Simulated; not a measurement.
# HfC: single points about a listed cell

How do energy, forces, pressure and gap of HfC change under further strains and shifts, swapped elements, distortions that keep the symmetry, other functionals? Each case is one self-consistent run.

Program: an electronic-structure code. Level of theory: DFT PBE, scalar-relativistic, plane waves, PAW. These are calculated values, not measurements.

1 further run of the same task is left out (set aside as unsound or not needed).

### Step 1. The structure to begin with

It takes space group Fm-3m (No. 225, cubic). Conventional cell: a = 4.650 Å, b = 4.650 Å, c = 4.650 Å, α = 90.00°, β = 90.00°, γ = 90.00°. Hf (site symmetry m-3m) has 6 C at 2.32 Å as nearest neighbours. C (site symmetry m-3m) has 6 Hf at 2.32 Å as nearest neighbours.

Structure file:

```cif
data_structure
_symmetry_space_group_name_H-M 'Fm-3m'
_symmetry_Int_Tables_number 225
_cell_length_a 4.6500
_cell_length_b 4.6500
_cell_length_c 4.6500
_cell_angle_alpha 90.000
_cell_angle_beta 90.000
_cell_angle_gamma 90.000
_cell_volume 100.54
loop_
_atom_site_label
_atom_site_type_symbol
_atom_site_symmetry_multiplicity
_atom_site_Wyckoff_symbol
_atom_site_fract_x
_atom_site_fract_y
_atom_site_fract_z
_atom_site_occupancy
Hf1 Hf 4 b 0.50000 0.00000 0.00000 1
C1 C 4 a 0.00000 0.00000 0.00000 1
```

The structure comes from the Crystallography Open Database.

### Step 2. Functional and cell changed: PBEsol

Against the listed cell: strain xx, yy, zz, yz, xz, xy = -2.3, -2.3, -2.3, +0.0, +0.0, +0.0 %.

The input, input.yaml:

```yaml
crystal:
  lattice:
    - [0.0, 2.271804, 2.271804]
    - [2.271804, 0.0, 2.271804]
    - [2.271804, 2.271804, 0.0]
  atoms:
    - { symbol: Hf, position: [0.5, 0.5, 0.5] }
    - { symbol: C, position: [0.0, 0.0, 0.0] }
basis:
  ecutwfc: 420
kpoints:
  mp_grid: { grid: [16, 16, 16] }
hamiltonian:
  xc: pbesol
scf:
  occupations: { method: gaussian, width: 0.1 }
output:
  forces: true
  stress: true
  eigenvalues: true
  populations: true
```

Started as:

```
$ dft run input.yaml --threads 1 --pin off --max-ram 1331MiB --backend cpu --events-out ev --progress --plain --runs-dir out
```

Log, shortened:

```text
Warning: RAYON_NUM_THREADS=1 ignored (pool sized by the plan → 1); use --threads N
[...]
Pseudopotentials: kind: paw
Pseudopotential: Hf, paw, valence charge 26, recommended cutoff 420 eV (normal), Hf.paw
Pseudopotential: C, paw, valence charge 4, recommended cutoff 420 eV (normal), C.paw
Functional definition: PBEsol
[...]
Crystal: 2 atoms, lattice volume = 23.450 Å³
Basis set: ecut = 420 eV, 459 PW (Γ), exchange–correlation on 48×48×48 points (8 copies of the dense FFT grid, shifted against one another)
Bands: 19, of which v1, the nominal top of the filled ones, is band 15 counted from 1 (14 counted from 0)
Symmetry: 48 space group operations
Space group: Fm-3m (ITA 225), of the structure as read, at distance tolerance 2.9e-5 Å
k-points: 145 of 4096
[...]
SCF iter   1: F=—  HF=-15846.679536 eV  |F-HF|=—  |Δ(HF+E_count)|=         —  Δρ=9.68e-3  dr2=2.69e-2  ethr=1.77e-3  ⟨swp⟩=4.9  Hψ=11373  notcnv=0
[...]
SCF iter   6: F=-15846.672527 eV  HF=-15846.672527 eV  |F-HF|=9.98e-9  |Δ(HF+E_count)|=   6.41e-7  Δρ=2.43e-5  dr2=8.08e-8  ethr=3.33e-10  ⟨swp⟩=4.1  Hψ=13732  notcnv=0
[...]
SCF converged after 6 iterations
Free energy (F): -15846.672527 eV
[...]
E sigma→0 (E₀):  -15846.671449 eV
Entropy (-TS):   -0.002155 eV (-1.077 meV/atom)
Fermi energy:    21.529748 eV
[...]
--- Forces (eV/Å), atoms counted from 1 ---
  atom   1  Hf     0.00000000    -0.00000000     0.00000000
  atom   2  C     -0.00000000     0.00000000     0.00000000
[...]
--- Stress (GPa, compression-positive) ---
       11.186248       0.000000       0.000000
        0.000000      11.186248       0.000000
       -0.000000       0.000000      11.186248
  P = ⅓ Tr σ = 11.1862 GPa (111.862 kbar)
--- Band table (eV; the first three rows and the last of 145) ---
  k-point 0: bands = ["-39.2600", "-7.7000", "-7.7000", "-7.7000", "8.8765", "10.7820", "10.7820", "10.7820", "10.7823", "10.8919", "10.8919", "10.8919", "22.6623", "22.6623", "22.6623", "22.8519", "22.8519", "22.8519", "25.0668"]
[...]
--- Löwdin populations: 2 sites ---
  site symbol       q [e]
     0     Hf     25.3194
     1      C      4.6448
  spilling = 0.001194 (of n_electrons = 30.000000)
```

It took 11 s on 1 thread of an x86-64 CPU, shared host; peak memory 0.36 GiB.

By site:

```
atom  Löwdin electrons
 Hf1             25.32
  C2              4.64
```

### Step 3. Changed: basis.precision f64, occupations.method fermi_dirac, occupations.width 0.2, chi_scale 0.1, eigensolver.kind davidson

input.yaml, as its differences from that of step 2:

```diff
@@ -10,2 +10,3 @@
   ecutwfc: 420
+  precision: f64
 kpoints:
@@ -15,7 +16,8 @@
 scf:
-  occupations: { method: gaussian, width: 0.1 }
+  occupations: { method: fermi_dirac, width: 0.2 }
+  initial_density: { chi_scale: 0.1 }
+  eigensolver: { kind: davidson }
 output:
   forces: true
+  eigenvalues: true
   stress: true
-  eigenvalues: true
-  populations: true
```

Started as:

```
$ dft run input.yaml --threads 1 --pin off --max-ram 1331MiB --backend cpu --events-out ev --progress --plain --runs-dir out
```

Log, shortened:

```text
Warning: RAYON_NUM_THREADS=1 ignored (pool sized by the plan → 1); use --threads N
band count auto-derived: 20 (N_el = 30.0; filled up to band 15; 19 by the electrons, moments and atoms)
[...]
[... 4 set-up lines as earlier in the session ...]
[...]
Crystal: 2 atoms, lattice volume = 23.450 Å³
Basis set: ecut = 420 eV, 459 PW (Γ), exchange–correlation on 48×48×48 points (8 copies of the dense FFT grid, shifted against one another)
Bands: 20, of which v1, the nominal top of the filled ones, is band 15 counted from 1 (14 counted from 0)
[... 2 set-up lines as earlier in the session ...]
k-points: 145 of 4096
[...]
SCF iter   8: F=-15846.692083 eV  HF=-15846.692083 eV  |F-HF|=4.40e-9  |Δ(HF+E_count)|=   1.24e-7  Δρ=1.77e-5  dr2=4.07e-8  ethr=4.07e-9  ⟨swp⟩=3.0  Hψ=7207  notcnv=0
[...]
SCF converged after 8 iterations
Free energy (F): -15846.692083 eV
[...]
E sigma→0 (E₀):  -15846.671294 eV
Entropy (-TS):   -0.041578 eV (-20.789 meV/atom)
Fermi energy:    21.549633 eV
[...]
--- Forces (eV/Å), atoms counted from 1 ---
  atom   1  Hf     0.00000000    -0.00000000    -0.00000000
  atom   2  C     -0.00000000     0.00000000    -0.00000000
[...]
--- Stress (GPa, compression-positive) ---
       11.261551      -0.000000      -0.000000
        0.000000      11.261551      -0.000000
        0.000000       0.000000      11.261551
  P = ⅓ Tr σ = 11.2616 GPa (112.616 kbar)
--- Band table (eV; the first three rows and the last of 145) ---
  k-point 0: bands = ["-39.2589", "-7.6990", "-7.6990", "-7.6990", "8.8743", "10.7829", "10.7829", "10.7829", "10.7835", "10.8930", "10.8930", "10.8930", "22.6587", "22.6587", "22.6587", "22.8524", "22.8524", "22.8524", "25.0668", "25.0668"]
[...]
```

Wall time 14 s (1 thread of an x86-64 CPU, shared host); peak memory 0.33 GiB.

```
    run     ending        energy change  pressure (GPa)  gap (eV)  force (eV/Å)  cycles  time
 step 2  converged                    0            11.2      0.00          0.00       6  11 s
variant  converged  +0.1 meV/atom (σ→0)            11.3      0.00          0.00       8  14 s
```

Changing the arithmetic precision, smearing, start and solver hardly moves the energy: +0.1 meV/atom. Cost: 8 SCF cycles against 6.

### Step 4. Substitution of an element, cell strained: Hf → Au, first probe

What differs from the listed cell: Au takes all sites of Hf, and lengths are scaled by 0.907 as a first guess of the size; strain xx, yy, zz, yz, xz, xy = +3.9, +3.9, +3.9, +0.0, +0.0, +0.0 %.

The input, input.yaml:

```yaml
crystal:
  lattice:
    - [0.0, 2.1903632331, 2.1903632331]
    - [2.1903632331, 0.0, 2.1903632331]
    - [2.1903632331, 2.1903632331, 0.0]
  atoms:
    - { symbol: Au, position: [0.5, 0.5, 0.5] }
    - { symbol: C, position: [0.0, 0.0, 0.0] }
basis:
  ecutwfc: 420
kpoints:
  mp_grid: { grid: [8, 8, 8] }
hamiltonian:
  xc: pbe
scf:
  occupations: { method: gaussian, width: 0.1 }
output:
  forces: true
  stress: true
  eigenvalues: true
```

Started as:

```
$ dft run input.yaml --threads 1 --pin off --max-ram 1331MiB --backend cpu --events-out ev --progress --plain --runs-dir out
```

Log, shortened:

```text
[...]
SCF converged after 6 iterations
Free energy (F): -13395.647286 eV
[...]
E sigma→0 (E₀):  -13395.642169 eV
Entropy (-TS):   -0.010234 eV (-5.117 meV/atom)
Fermi energy:    21.632446 eV
[...]
--- Forces (eV/Å), atoms counted from 1 ---
  atom   1  Au     0.00000000    -0.00000000    -0.00000000
  atom   2  C     -0.00000000     0.00000000    -0.00000000
[...]
--- Stress (GPa, compression-positive) ---
       43.795012       0.000000      -0.000000
       -0.000000      43.795012       0.000000
       -0.000000       0.000000      43.795012
  P = ⅓ Tr σ = 43.7950 GPa (437.950 kbar)
--- Band table (eV; the first three rows and the last of 29) ---
  k-point 0: bands = ["-85.6268", "-37.0201", "-37.0201", "-37.0201", "5.7963", "15.2546", "15.2546", "15.2546", "15.9138", "15.9138", "21.1481", "21.1481", "21.1481", "27.6305", "33.4230", "40.9559"]
[...]
```

Run time: 3.3 s. Hardware: 1 thread of an x86-64 CPU, shared host; peak memory 0.3 GiB.

### Step 5. One element swapped, cell strained: Hf → Au

input.yaml, as its differences from that of step 4:

```diff
@@ -11,3 +11,3 @@
 kpoints:
-  mp_grid: { grid: [8, 8, 8] }
+  mp_grid: { grid: [16, 16, 16] }
 hamiltonian:
@@ -20 +20,6 @@
   eigenvalues: true
+  populations: true
+  write_density: true
+  write_potential: true
+  elf: true
+  volumetric_format: npy
```

Started as:

```
$ dft run input.yaml --threads 1 --pin off --max-ram 1331MiB --backend cpu --events-out ev --progress --plain --runs-dir out
```

Log, shortened:

```text
Warning: RAYON_NUM_THREADS=1 ignored (pool sized by the plan → 1); use --threads N
[...]
[... 1 set-up line as earlier in the session ...]
Pseudopotential: Au, paw, valence charge 19, recommended cutoff 420 eV (normal), Au.paw
[... 1 set-up line as earlier in the session ...]
Functional definition: PBE
[...]
Crystal: 2 atoms, lattice volume = 21.017 Å³
Basis set: ecut = 420 eV, 411 PW (Γ), exchange–correlation on 48×48×48 points (8 copies of the dense FFT grid, shifted against one another)
Bands: 16, of which v1, the nominal top of the filled ones, is band 12 counted from 1 (11 counted from 0)
[... 1 set-up line as earlier in the session ...]
Space group: Fm-3m (ITA 225), of the structure as read, at distance tolerance 2.8e-5 Å
k-points: 145 of 4096
[...]
SCF iter   1: F=—  HF=-13395.672764 eV  |F-HF|=—  |Δ(HF+E_count)|=         —  Δρ=5.01e-3  dr2=3.52e-3  ethr=1.77e-3  ⟨swp⟩=4.1  Hψ=10016  notcnv=0
[...]
SCF converged after 6 iterations
Free energy (F): -13395.672689 eV
[...]
E sigma→0 (E₀):  -13395.670443 eV
Entropy (-TS):   -0.004493 eV (-2.246 meV/atom)
Fermi energy:    21.552548 eV
[...]
--- Forces (eV/Å), atoms counted from 1 ---
  atom   1  Au     0.00000000    -0.00000000     0.00000000
  atom   2  C     -0.00000000    -0.00000000     0.00000000
[...]
--- Stress (GPa, compression-positive) ---
       44.614512      -0.000000       0.000000
       -0.000000      44.614512       0.000000
       -0.000000       0.000000      44.614512
  P = ⅓ Tr σ = 44.6145 GPa (446.145 kbar)
--- Band table (eV; the first three rows and the last of 145) ---
  k-point 0: bands = ["-85.5954", "-36.9907", "-36.9907", "-36.9907", "5.7842", "15.2731", "15.2731", "15.2731", "15.9338", "15.9338", "21.1207", "21.1207", "21.1207", "27.6121", "33.4248", "40.9591"]
[...]
--- Löwdin populations: 2 sites ---
  site symbol       q [e]
     0     Au     17.8615
     1      C      5.0306
  spilling = 0.004694 (of n_electrons = 23.000000)
```

Wall time 11 s (1 thread of an x86-64 CPU, shared host); peak memory 0.34 GiB.

By site:

```
atom  Löwdin electrons
 Au1             17.86
  C2              5.03
```

The maps below are laid out on this run's own conventional cell (a, b, c = 4.381, 4.381, 4.381 Å).

Density in a lattice plane of the grid's cell (edges 4.38 and 4.38 Å, at 0.000 of the third edge), which holds Au and C.

Ten even steps from '0' (0.24 e/Å³) to '9' (15.04 e/Å³):
```
000000001357875310000000
000000001235553210000000
000000000112221100000000
000000000000000000000000
000000000000000000000000
000000000000000000000000
221100000000000000000112
553210000000000000001235
875310000000000000001357
986420000000000000002468
875310000000000000001357
553210000000000000001235
221100000000000000000112
000000000000000000000000
000000000000000000000000
000000000000000000000000
000000000112221100000000
000000001235553210000000
000000001357875310000000
000000002468986420000000
```
Columns run along the first of these edges and rows up along the second, over one cell in 24 and 20 even steps from the bottom left corner. Atoms in the plane (fractional): Au at (0.00, 0.50), Au at (0.50, 0.00), C at (0.00, 0.00), C at (0.50, 0.50).

ELF in the same plane.

Ten even steps from ' ' (0.01) to '@' (0.79):
```
..--##@@%%**==--++**##%%@@%%##**++--==**%%@@##--
##%%%%@@##++----++**##########**++----++##@@%%%%
@@@@%%##++--::--==++++++++++++++==--::--++##%%@@
####**++--::::::::--==========--::::::::--++**##
====----::......::----======----::......::----==
======--::::::::--++**######**++--::::::::--====
++++++++==--::--++##%%@@@@@@%%##++--::--==++++++
######**++----++##@@%%%%##%%%%@@##++----++**####
@@%%##**++--==**%%@@##--..--##@@%%**==--++**##%%
@@@@##**++--==**@@@@++..  ..++@@@@**==--++**##@@
@@%%##**++--==**%%@@##--..--##@@%%**==--++**##%%
######**++----++##@@%%%%##%%%%@@##++----++**####
++++++++==--::--++##%%@@@@@@%%##++--::--==++++++
======--::::::::--++**######**++--::::::::--====
====----::......::----======----::......::----==
####**++--::::::::--==========--::::::::--++**##
@@@@%%##++--::--==++++++++++++++==--::--++##%%@@
##%%%%@@##++----++**##########**++----++##@@%%%%
..--##@@%%**==--++**##%%@@%%##**++--==**%%@@##--
  ..++@@@@**==--++**##@@@@@@##**++--==**@@@@++..
```
Columns run along the first of these edges and rows up along the second, over one cell in 24 and 20 even steps from the bottom left corner. Atoms in the plane (fractional): Au at (0.00, 0.50), Au at (0.50, 0.00), C at (0.00, 0.00), C at (0.50, 0.50).

Both are smooth fields of the valence electrons: close to the nuclei they are not physical.

The highest ELF values outside the cores: 0.78 in the shell around C, 0.6 Å from C.

(Part 1 of 2 ends here.)
